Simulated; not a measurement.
**CH4AlFOSi: reading failed and doubtful runs**

3 inputs were typed for CH4AlFOSi. Each is run as it stands; the log then has to tell whether the result can be used.

Method: the settings change from run to run; program: unnamed code, Gaussian basis.

### Step 1. The relaxed structure

The geometry comes from an earlier relaxation with PBE0-D4 in a triple-zeta def2 set; it is a stationary point, not always the lowest conformer.

SMILES `[F][Al]1[O]C[SiH2]1`, 9 atoms, charge 0, spin multiplicity 1.

Atoms are counted from 1 here; the program's logs count them from 0.

Bond lengths: F1–Al2 1.642 Å, Al2–O3 1.718 Å, Al2–Si5 2.388 Å, O3–C4 1.441 Å, C4–Si5 1.934 Å, C4–H6 1.095 Å, C4–H7 1.095 Å, Si5–H8 1.488 Å, Si5–H9 1.488 Å. Angles: F1–Al2–O3 126.3°, F1–Al2–Si5 153.0°, O3–Al2–Si5 80.7°, Al2–O3–C4 104.0°, O3–C4–Si5 105.7°, O3–C4–H6 109.6°, O3–C4–H7 109.6°, Si5–C4–H6 111.9°, Si5–C4–H7 111.9°, H6–C4–H7 108.1°, Al2–Si5–C4 69.6°, Al2–Si5–H8 121.6°, Al2–Si5–H9 121.6°, C4–Si5–H8 114.8°, C4–Si5–H9 114.8°, H8–Si5–H9 108.9°.

As a file:

```xyz
9
charge 0, multiplicity 1
F    -1.86764   -2.35410    1.36077
Al   -0.93561   -1.18413    0.68407
O    -1.22086    0.50842    0.74854
C    -0.12210    1.07471    0.00702
Si    0.94922   -0.42715   -0.57243
H    -0.50924    1.65132   -0.83907
H     0.44304    1.75548    0.65153
H     2.32619   -0.46441   -0.01005
H     1.02550   -0.60635   -2.04748
```

### Step 2. Try 1

in.yaml

```yaml
crystal:
  periodic: [false, false, false]
  atoms:
    - {symbol: F, position_ang: [-1.867643, -2.354096, 1.360771]}
    - {symbol: Al, position_ang: [-0.935608, -1.184128, 0.684067]}
    - {symbol: O, position_ang: [-1.220860, 0.508417, 0.748544]}
    - {symbol: C, position_ang: [-0.122098, 1.074705, 0.007017]}
    - {symbol: Si, position_ang: [0.949224, -0.427147, -0.572429]}
    - {symbol: H, position_ang: [-0.509245, 1.651323, -0.839074]}
    - {symbol: H, position_ang: [0.443041, 1.755482, 0.651533]}
    - {symbol: H, position_ang: [2.326195, -0.464405, -0.010050]}
    - {symbol: H, position_ang: [1.025498, -0.606351, -2.047479]}
basis:
  gaussian: {orbitals: aug-pcseg-2}
total_charge: -1
magnetization: {spin_polarized: true, initial_magnetization: 5}
hamiltonian: {xc: {name: SPW92}}
accuracy: high
scf: {lower_state_search: off}
output: {forces: true}
```

Started as:

```
dft run in.yaml --threads 4 --pin off --events-out ev --progress --plain --max-ram 10444MiB
```

The program printed, cut to the lines that bear on the results:

```text
Functional definition: SPW92
  name "SPW92"
  cite "Dirac, Proc. Camb. Phil. Soc. 26, 376 (1930) doi:10.1017/S0305004100016108"
  cite "Slater, Phys. Rev. 81, 385 (1951) doi:10.1103/PhysRev.81.385"
  cite "Perdew & Wang, Phys. Rev. B 45, 13244 (1992) doi:10.1103/PhysRevB.45.13244"
[...]
5105 factors; integrals over basis functions are off by at most 3.7e-9 eV
[...]
mean field -20235.43448515 eV, -743.6385012592 hartree, gradient 2.0e-8 eV, S^2 8.752639; 0 other end points of the search recorded, 0 dependent functions left out
[...]
reference -20235.43448845 eV, -743.6385013803 hartree; 30, 25 occupied and 300, 305 virtual orbitals, 5105 factors
Total energy: -20235.43448845 eV, -743.6385013803 hartree
Atom 0 at    -1.867643    -2.354096     1.360771 Å, force    -0.686717    -0.492914     0.472930 eV/Å
Atom 1 at    -0.935608    -1.184128     0.684067 Å, force    -0.892321    -2.713196     0.758241 eV/Å
Atom 2 at    -1.220860     0.508417     0.748544 Å, force     2.327961     2.647962    -1.671293 eV/Å
Atom 3 at    -0.122098     1.074705     0.007017 Å, force    -4.304940     1.588178     2.640644 eV/Å
Atom 4 at     0.949224    -0.427147    -0.572429 Å, force     2.112214    -1.299957    -1.258823 eV/Å
Atom 5 at    -0.509245     1.651323    -0.839074 Å, force     0.023855    -0.184306    -1.014697 eV/Å
Atom 6 at     0.443041     1.755482     0.651533 Å, force     0.938196    -0.083632     0.417865 eV/Å
Atom 7 at     2.326195    -0.464405    -0.010050 Å, force     0.562891     0.303989     0.331758 eV/Å
Atom 8 at     1.025498    -0.606351    -2.047479 Å, force    -0.081139     0.233876    -0.676625 eV/Å
Dipole moment:    -0.225717     0.028146     0.142291 e Å
Checks for a lower state left out: stability, starts, cluster_reference, orbital_swaps, neighbouring_geometries, increment
```

It took 17 s on 4 threads of Intel Xeon 6975P-C, shared host; peak memory 2.6 GiB.

**Diagnosis.** The run converged, but a converged run isn't a right one. The spin is set far too high for this molecule. It asks for 5 unpaired electrons, far more than the species holds. Its energy belongs to an excited spin state, not the ground state. To mend it, set initial_magnetization back to that of the ground state.

### Step 3. Try 2

in.yaml

```yaml
crystal:
  periodic: [false, false, false]
  atoms:
    - {symbol: F, position_ang: [-1.867643, -2.354096, 1.360771]}
    - {symbol: Al, position_ang: [-0.935608, -1.184128, 0.684067]}
    - {symbol: O, position_ang: [-1.220860, 0.508417, 0.748544]}
    - {symbol: C, position_ang: [-0.122098, 1.074705, 0.007017]}
    - {symbol: Si, position_ang: [0.949224, -0.427147, -0.572429]}
    - {symbol: H, position_ang: [-0.509245, 1.651323, -0.839074]}
    - {symbol: H, position_ang: [0.443041, 1.755482, 0.651533]}
    - {symbol: H, position_ang: [2.326195, -0.464405, -0.010050]}
    - {symbol: H, position_ang: [1.025498, -0.606351, -2.047479]}
basis:
  gaussian: {orbitals: def2-mTZVP, fitting: {mean_field: def2-universal-jkfit}}
magnetization: {spin_polarized: true, initial_magnetization: 1}
hamiltonian: {xc: {name: SPW92}}
output: {forces: true}
```

The command is unchanged.

The program printed:

```text
Error: a molecule whose nuclei and cores have a total charge of 54 cannot have a net charge of 0 together with 1 unpaired electrons
```

It took 0.05 s on 4 threads of Intel Xeon 6975P-C, shared host.

Diagnosis: Refused before any calculation. The number of unpaired electrons doesn't fit the electron count. Fix: make charge and initial_magnetization agree: an even electron count takes an even number of unpaired electrons.

### Step 4. Try 3

in.yaml

```yaml
crystal:
  periodic: [false, false, false]
  atoms:
    - {symbol: F, position_ang: [-3.529336, -4.448598, 2.571485]}
    - {symbol: Al, position_ang: [-1.768043, -2.237678, 1.292701]}
    - {symbol: O, position_ang: [-2.307092, 0.960769, 1.414544]}
    - {symbol: C, position_ang: [-0.230732, 2.030898, 0.013260]}
    - {symbol: Si, position_ang: [1.793773, -0.807191, -1.081735]}
    - {symbol: H, position_ang: [-0.962334, 3.120550, -1.585620]}
    - {symbol: H, position_ang: [0.837226, 3.317381, 1.231219]}
    - {symbol: H, position_ang: [4.395872, -0.877599, -0.018991]}
    - {symbol: H, position_ang: [1.937911, -1.145838, -3.869176]}
basis:
  gaussian: {orbitals: aug-cc-pVTZ, final_grid: {core_spheres: 5, valence_spheres: 4, degree: 11}}
hamiltonian: {xc: {name: revPBE}, dispersion: d4}
accuracy: high
```

Same command.

The program printed, cut to the lines that bear on the results:

```text
Functional definition: revPBE
  name "revPBE"
  cite "Zhang & Yang, Phys. Rev. Lett. 80, 890 (1998) doi:10.1103/PhysRevLett.80.890"
  cite "Perdew, Burke & Ernzerhof, Phys. Rev. Lett. 77, 3865 (1996) doi:10.1103/PhysRevLett.77.3865"
[...]
5306 factors; integrals over basis functions are off by at most 2.4e-8 eV
[...]
mean field -20313.57835411 eV, -746.5102354755 hartree, gradient 7.6e-8 eV, S^2 0.000000; 8 other end points of the search recorded, 0 dependent functions left out
reference -20313.57836325 eV, -746.5102358115 hartree; 27, 27 occupied and 303, 303 virtual orbitals, 5306 factors
Total energy: -20314.00228914 eV, -746.5258148006 hartree
```

It took 42 s on 4 threads of Intel Xeon 6975P-C, shared host; peak memory 2.9 GiB.

**Diagnosis.** The run converged, but a converged run isn't a right one. The coordinates are in bohr but typed as ångström. The shortest distance is 2.07 Å (C4–H7), against 1.09 Å in the relaxed molecule. Its energy is no property of the relaxed molecule. Cure: take the coordinates from the file in ångström.

### Step 5. How the tries ended

```tsv
try	level	ended	cause	time
1	SPW92/aug-pcseg-2	converged	the spin is set far too high for this molecule	17 s
2	SPW92/def2-mTZVP	refused	the number of unpaired electrons doesn't fit the electron count	0.05 s
3	revPBE/aug-cc-pVTZ	converged	the coordinates are in bohr but typed as ångström	42 s
```

In words: 2 converged, 1 refused. A refusal costs next to no computing time. The dangerous case is the input that converges on a wrong geometry, charge, spin, basis or grid: often only a look at the input shows it.
